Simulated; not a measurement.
**SiGeH₄ (singlet): one geometry, many settings at distance Ge2–H6 = 1.880 Å**

What do other methods and options give for SiGeH₄ (singlet) at this geometry, and how long do they take?

Method: the settings change from run to run; program: unnamed code, Gaussian basis.

15 further runs of the same task are left out: 10 that didn't finish, 5 set aside as unsound or not needed.

**1. The system**

The geometry derives from a PBE0/def2-TZVP stationary point (not a proven minimum). One bond is set to the value named and the two fragments are kept rigid. No spin-orbit coupling is included. The filled d shell of Ge may be among the frozen orbitals whatever the setting's name suggests; the logs give the count.

6 atoms, charge 0, spin multiplicity 1.

Atoms are counted from 1 here; the program's logs count them from 0.

Bond lengths: Si1–Ge2 2.430 Å, Si1–H3 1.526 Å, Ge2–H4 1.541 Å, Ge2–H5 1.545 Å, Ge2–H6 1.880 Å. Angles: Ge2–Si1–H3 88.8°, Si1–Ge2–H4 114.3°, Si1–Ge2–H5 109.5°, Si1–Ge2–H6 110.7°, H4–Ge2–H5 107.4°, H4–Ge2–H6 107.5°, H5–Ge2–H6 107.0°.

Geometry (Å):

```xyz
6

Si    0.0019   -0.0948    1.7702
Ge    0.0024    0.0115   -0.6571
H     0.0046    1.4309    1.8052
H    -0.0290   -1.3627   -1.3529
H     1.2724    0.7461   -1.1416
H    -1.4734    0.9955   -1.2803
```

**2. MP2 on UHF/cc-pVDZ**

Contents of in.yaml:

```yaml
crystal:
  periodic: [false, false, false]
  atoms:
    - {symbol: Si, position_ang: [0.001881, -0.094768, 1.770156]}
    - {symbol: Ge, position_ang: [0.002400, 0.011529, -0.657083]}
    - {symbol: H, position_ang: [0.004568, 1.430950, 1.805174]}
    - {symbol: H, position_ang: [-0.028951, -1.362744, -1.352897]}
    - {symbol: H, position_ang: [1.272388, 0.746142, -1.141602]}
    - {symbol: H, position_ang: [-1.473371, 0.995470, -1.280268]}
basis:
  gaussian: {orbitals: cc-pVDZ}
magnetization: {spin_polarized: true, initial_magnetization: 0}
hamiltonian: {pseudopotentials: {relativity: none}}
correlation: {method: mp2, electrons: valence}
scf: {lower_state_search: light}
```

Command:

```
> dft run in.yaml --threads 1 --pin off --events-out ev --progress --plain --max-ram 2393MiB
```

Standard output:

```text
Functional definition: HF
  name "HF"
  cite "Fock, Z. Phys. 61, 126 (1930) doi:10.1007/BF01340294"
  parent pbe
  exchange = exact_x
  correlation = 0
683 factors; integrals over basis functions are off by at most 1.3e-3 eV
mean field evaluation 1: about -64394.8970 eV, gradient 7.4e0 eV
mean field evaluation 2: about -64394.9131 eV, gradient 7.5e0 eV
mean field evaluation 4: about -64395.6898 eV, gradient 5.6e-1 eV
mean field evaluation 8: about -64395.6955 eV, gradient 6.7e-4 eV
mean field evaluation 16: about -64395.8082 eV, gradient 3.9e-3 eV
mean field -64395.80815288 eV, -2366.5023005720 hartree, gradient 7.8e-6 eV, S^2 0.443866; 3 other end points of the search recorded, 0 dependent functions left out
14 core orbitals not correlated: weight in the atoms' cores, before any rotation towards them, 1.000 or more for the frozen orbitals, at most 0.000 for the correlated occupied ones
reference -64395.80815288 eV, -2366.5023005720 hartree; 11, 11 occupied and 40, 40 virtual orbitals, 683 factors
second order -5.30323900 eV of doubles, -0.00000000 eV of singles
Total energy: -64401.11139188 eV, -2366.6971910105 hartree
```

Wall time 2.5 s (1 thread of Arm Neoverse V1, shared host).

From the report: ⟨S²⟩ of the determinant 0.444 (pure singlet: 0.00).

**3. CCSD(T) on UHF/cc-pVDZ**

Changes to in.yaml since step 2:

```diff
@@ -10,6 +10,4 @@
 basis:
-  gaussian: {orbitals: cc-pVDZ}
+  gaussian: {orbitals: cc-pVDZ, point_charges: [{charge: -0.50, position_ang: [5.278, -0.538, 0.611]}]}
 magnetization: {spin_polarized: true, initial_magnetization: 0}
-hamiltonian: {pseudopotentials: {relativity: none}}
-correlation: {method: mp2, electrons: valence}
-scf: {lower_state_search: light}
+correlation: {method: ccsd_t, electrons: outside_noble_gas}
```

Same command.

Standard output:

```text
Functional definition: HF
  name "HF"
  cite "Fock, Z. Phys. 61, 126 (1930) doi:10.1007/BF01340294"
  parent pbe
  exchange = exact_x
  correlation = 0
683 factors; integrals over basis functions are off by at most 1.3e-3 eV
mean field evaluation 1: about -64394.9772 eV, gradient 7.5e0 eV
mean field evaluation 2: about -64394.9933 eV, gradient 7.5e0 eV
mean field evaluation 4: about -64395.7819 eV, gradient 5.9e-1 eV
mean field evaluation 8: about -64395.7881 eV, gradient 9.0e-4 eV
mean field evaluation 16: about -64395.8858 eV, gradient 1.2e-3 eV
mean field evaluation 32: about -64395.7881 eV, gradient 2.2e-4 eV
mean field evaluation 64: about -64395.2593 eV, gradient 1.7e0 eV
mean field evaluation 96: about -64394.6556 eV, gradient 4.3e-1 eV
mean field evaluation 128: about -64391.4114 eV, gradient 9.2e0 eV
mean field evaluation 160: about -64394.6683 eV, gradient 2.5e-2 eV
mean field -64395.88575758 eV, -2366.5051524921 hartree, gradient 4.0e-6 eV, S^2 0.415763; 5 other end points of the search recorded, 0 dependent functions left out
determinant -64395.88575758 eV, -2366.5051524921 hartree, with singles and doubles -64402.06189113 eV, -2366.7321212136 hartree
determinant -64394.66835282 eV, -2366.4604136924 hartree, with singles and doubles -64400.68919467 eV, -2366.6816755491 hartree
determinant -64395.78813287 eV, -2366.5015648499 hartree, with singles and doubles -64402.11427015 eV, -2366.7340461073 hartree
19 core orbitals not correlated: weight in the atoms' cores, before any rotation towards them, 1.000 or more for the frozen orbitals, at most 0.000 for the correlated occupied ones
reference -64395.88575758 eV, -2366.5051524921 hartree; 6, 6 occupied and 40, 40 virtual orbitals, 683 factors
second order -4.75133239 eV of doubles, -0.00000000 eV of singles
cycle   1  -6.17968080 eV  change   -3.5e-3 eV  update   1.0e-2
cycle   2  -6.18556984 eV  change   -5.9e-3 eV  update   7.8e-3
cycle   3  -6.19120432 eV  change   -5.6e-3 eV  update   5.9e-3
cycle   4  -6.19794014 eV  change   -6.7e-3 eV  update   4.4e-3
cycle   5  -6.20963058 eV  change   -1.2e-2 eV  update   2.7e-3
cycle   6  -6.21518045 eV  change   -5.5e-3 eV  update   1.0e-3
cycle   7  -6.21648379 eV  change   -1.3e-3 eV  update   4.6e-4
cycle   8  -6.21597017 eV  change    5.1e-4 eV  update   2.3e-4
cycle   9  -6.21588090 eV  change    8.9e-5 eV  update   1.1e-4
cycle  10  -6.21598397 eV  change   -1.0e-4 eV  update   5.1e-5
cycle  11  -6.21604694 eV  change   -6.3e-5 eV  update   2.0e-5
cycle  12  -6.21605530 eV  change   -8.4e-6 eV  update   8.6e-6
perturbative correction -0.17591401 eV, -0.0064647205 hartree
Total energy: -64402.27772689 eV, -2366.7400530315 hartree
```

Wall time 9 s (1 thread of Arm Neoverse V1, shared host).

From the report: ⟨S²⟩ of the determinant 0.416 (pure singlet: 0.00); correlation -6.3920 eV; T1 0.080; largest double amplitude 0.09.

**4. BCCD/cc-pVDZ**

Changes to in.yaml since step 3:

```diff
@@ -10,4 +10,5 @@
 basis:
-  gaussian: {orbitals: cc-pVDZ, point_charges: [{charge: -0.50, position_ang: [5.278, -0.538, 0.611]}]}
+  gaussian: {orbitals: cc-pVDZ, fitting: {mean_field: def2-universal-jkfit}}
 magnetization: {spin_polarized: true, initial_magnetization: 0}
-correlation: {method: ccsd_t, electrons: outside_noble_gas}
+hamiltonian: {xc: {name: PBE0}}
+correlation: {method: bccd, electrons: outside_noble_gas}
```

Same command.

Standard output:

```text
Functional definition: PBE0
  name "PBE0"
  cite "Adamo & Barone, J. Chem. Phys. 110, 6158 (1999) doi:10.1063/1.478522"
  cite "Perdew, Burke & Ernzerhof, Phys. Rev. Lett. 77, 3865 (1996) doi:10.1103/PhysRevLett.77.3865"
  parent pbe
  parameter a = 0.25
  parameter kappa = 0.804
  parameter beta = 0.06672455060314922
  exchange = (1 - a)*pbe_x(kappa = kappa, mu = beta*pi^2/3) + a*exact_x
  correlation = pbe_c(beta = beta)
466 factors; integrals over basis functions are off by at most 5.0e-1 eV
mean field evaluation 1: about -64446.5452 eV, gradient 6.0e0 eV
mean field evaluation 2: about -64446.5437 eV, gradient 6.0e0 eV
mean field evaluation 4: about -64446.8620 eV, gradient 1.1e0 eV
mean field evaluation 8: about -64446.8716 eV, gradient 9.9e-3 eV
mean field evaluation 16: about -64446.8716 eV, gradient 2.1e-6 eV
mean field evaluation 32: about -64446.8683 eV, gradient 7.6e-2 eV
mean field -64446.87162755 eV, -2368.3788486538 hartree, gradient 1.6e-6 eV, S^2 0.008684; 3 other end points of the search recorded, 0 dependent functions left out
19 core orbitals not correlated: weight in the atoms' cores, before any rotation towards them, 0.999 or more for the frozen orbitals, at most 0.000 for the correlated occupied ones
reference -64395.21099232 eV, -2366.4803553259 hartree; 6, 6 occupied and 40, 40 virtual orbitals, 466 factors
second order -5.25626413 eV of doubles, -0.23674524 eV of singles
cycle   1  -6.27068447 eV  change   -7.8e-1 eV  update   7.9e-2
cycle   2  -6.56556567 eV  change   -2.9e-1 eV  update   3.1e-2
cycle   3  -6.63262759 eV  change   -6.7e-2 eV  update   1.3e-2
cycle   4  -6.63559757 eV  change   -3.0e-3 eV  update   6.7e-3
cycle   5  -6.63546958 eV  change    1.3e-4 eV  update   4.3e-3
cycle   6  -6.63623508 eV  change   -7.7e-4 eV  update   3.5e-3
cycle   7  -6.63735693 eV  change   -1.1e-3 eV  update   2.8e-3
cycle   8  -6.63824906 eV  change   -8.9e-4 eV  update   1.8e-3
cycle   9  -6.63755051 eV  change    7.0e-4 eV  update   8.0e-4
cycle  10  -6.63749309 eV  change    5.7e-5 eV  update   2.7e-4
cycle  11  -6.63760090 eV  change   -1.1e-4 eV  update   9.9e-5
cycle  12  -6.63759073 eV  change    1.0e-5 eV  update   4.4e-5
cycle  13  -6.63757982 eV  change    1.1e-5 eV  update   2.3e-5
cycle  14  -6.63756124 eV  change    1.9e-5 eV  update   1.2e-5
cycle  15  -6.63755881 eV  change    2.4e-6 eV  update   6.1e-6
Total energy: -64401.84855113 eV, -2366.7242811132 hartree
```

It took 13 s on 1 thread of Arm Neoverse V1, shared host.

From the report: ⟨S²⟩ of the determinant 0.009 (pure singlet: 0.00); correlation -6.6376 eV; largest double amplitude 0.08.

**5. BCCD(T)/6-31G**

Changes to in.yaml since step 4:

```diff
@@ -10,5 +10,5 @@
 basis:
-  gaussian: {orbitals: cc-pVDZ, fitting: {mean_field: def2-universal-jkfit}}
-magnetization: {spin_polarized: true, initial_magnetization: 0}
-hamiltonian: {xc: {name: PBE0}}
-correlation: {method: bccd, electrons: outside_noble_gas}
+  gaussian: {orbitals: 6-31G}
+magnetization: {spin_polarized: false}
+hamiltonian: {xc: {name: r2SCAN}}
+correlation: {method: bccd_t, electrons: valence}
```

Launched as before.

Standard output:

```text
Functional definition: r2SCAN
  name "r2SCAN"
  cite "Furness, Kaplan, Ning, Perdew & Sun, J. Phys. Chem. Lett. 11, 8208 (2020) doi:10.1021/acs.jpclett.0c02405"
  cite "Furness, Kaplan, Ning, Perdew & Sun, J. Phys. Chem. Lett. 11, 9248 (2020) doi:10.1021/acs.jpclett.0c03077"
  parent r2scan
  parameter k0 = 0.174
  parameter k1 = 0.065
  parameter a1 = 4.9479
  exchange = r2scan_x(k0 = k0, k1 = k1, a1 = a1)
  correlation = r2scan_c
518 factors; integrals over basis functions are off by at most 4.4e-4 eV
mean field evaluation 1: about -64445.8313 eV, gradient 1.0e1 eV
mean field evaluation 2: about -64445.8230 eV, gradient 1.0e1 eV
mean field evaluation 4: about -64446.0928 eV, gradient 1.8e0 eV
mean field evaluation 8: about -64446.1101 eV, gradient 9.1e-3 eV
mean field -64446.11012790 eV, -2368.3508640581 hartree, gradient 5.2e-6 eV, S^2 0.000000; 0 other end points of the search recorded, 0 dependent functions left out; unrestricted orbitals would lower it
mean field evaluation 16: about -64385.3008 eV, gradient 2.3e1 eV
14 core orbitals not correlated: weight in the atoms' cores, before any rotation towards them, 1.000 or more for the frozen orbitals, at most 0.000 for the correlated occupied ones
reference -64385.29182450 eV, -2366.1158326323 hartree; 11, 11 occupied and 25, 25 virtual orbitals, 518 factors
second order -7.27155571 eV of doubles, -0.30630518 eV of singles
cycle   1  -7.60389355 eV  change   -3.9e-2 eV  update   8.1e-2
cycle   2  -7.98758426 eV  change   -3.8e-1 eV  update   3.4e-2
cycle   3  -8.03769498 eV  change   -5.0e-2 eV  update   1.4e-2
cycle   4  -8.03639992 eV  change    1.3e-3 eV  update   5.0e-3
cycle   5  -8.03829797 eV  change   -1.9e-3 eV  update   2.3e-3
cycle   6  -8.03863044 eV  change   -3.3e-4 eV  update   8.7e-4
cycle   7  -8.03826813 eV  change    3.6e-4 eV  update   2.7e-4
cycle   8  -8.03835250 eV  change   -8.4e-5 eV  update   1.1e-4
cycle   9  -8.03836327 eV  change   -1.1e-5 eV  update   4.3e-5
cycle  10  -8.03833205 eV  change    3.1e-5 eV  update   1.8e-5
cycle  11  -8.03834507 eV  change   -1.3e-5 eV  update   8.1e-6
perturbative correction -0.12300450 eV, -0.0045203322 hartree
Total energy: -64393.45317408 eV, -2366.4157566973 hartree
```

Wall time 4.6 s (1 thread of Arm Neoverse V1, shared host).

From the report: correlation -8.1613 eV; largest double amplitude 0.09.

**6. CCSD(T) on RHF/STO-3G**

Changes to in.yaml since step 5:

```diff
@@ -10,5 +10,4 @@
 basis:
-  gaussian: {orbitals: 6-31G}
+  gaussian: {orbitals: STO-3G}
 magnetization: {spin_polarized: false}
-hamiltonian: {xc: {name: r2SCAN}}
-correlation: {method: bccd_t, electrons: valence}
+correlation: {method: ccsd_t, electrons: valence}
```

The command is unchanged.

Standard output:

```text
Functional definition: HF
  name "HF"
  cite "Fock, Z. Phys. 61, 126 (1930) doi:10.1007/BF01340294"
  parent pbe
  exchange = exact_x
  correlation = 0
325 factors; integrals over basis functions are off by at most 2.7e-5 eV
mean field evaluation 1: about -63662.3409 eV, gradient 9.2e0 eV
mean field evaluation 2: about -63662.3474 eV, gradient 9.2e0 eV
mean field evaluation 4: about -63662.8923 eV, gradient 5.5e-1 eV
mean field evaluation 8: about -63662.8945 eV, gradient 8.2e-7 eV
mean field -63662.89454631 eV, -2339.5682223170 hartree, gradient 4.6e-6 eV, S^2 0.000000; 0 other end points of the search recorded, 0 dependent functions left out; unrestricted orbitals would lower it
mean field evaluation 16: about -63662.9040 eV, gradient 1.7e-1 eV
14 core orbitals not correlated: weight in the atoms' cores, before any rotation towards them, 1.000 or more for the frozen orbitals, at most 0.000 for the correlated occupied ones
reference -63662.89454631 eV, -2339.5682223170 hartree; 11, 11 occupied and 6, 6 virtual orbitals, 325 factors
second order -2.01301667 eV of doubles, -0.00000000 eV of singles
cycle   1  -2.67243882 eV  change   -6.6e-1 eV  update   8.1e-2
cycle   2  -3.09060414 eV  change   -4.2e-1 eV  update   3.5e-2
cycle   3  -3.10149860 eV  change   -1.1e-2 eV  update   7.4e-3
cycle   4  -3.10310724 eV  change   -1.6e-3 eV  update   4.0e-3
cycle   5  -3.10398567 eV  change   -8.8e-4 eV  update   1.9e-3
cycle   6  -3.10435822 eV  change   -3.7e-4 eV  update   8.4e-4
cycle   7  -3.10415339 eV  change    2.0e-4 eV  update   3.4e-4
cycle   8  -3.10407127 eV  change    8.2e-5 eV  update   1.8e-4
cycle   9  -3.10413220 eV  change   -6.1e-5 eV  update   6.9e-5
cycle  10  -3.10412932 eV  change    2.9e-6 eV  update   3.2e-5
cycle  11  -3.10413237 eV  change   -3.0e-6 eV  update   1.6e-5
perturbative correction -0.02649783 eV, -0.0009737771 hartree
Total energy: -63666.02517650 eV, -2339.6832708546 hartree
```

Wall time 0.3 s (1 thread of Arm Neoverse V1, shared host).

From the report: correlation -3.1306 eV; T1 0.006; largest double amplitude 0.10.

(Part 1 of 2 ends here.)
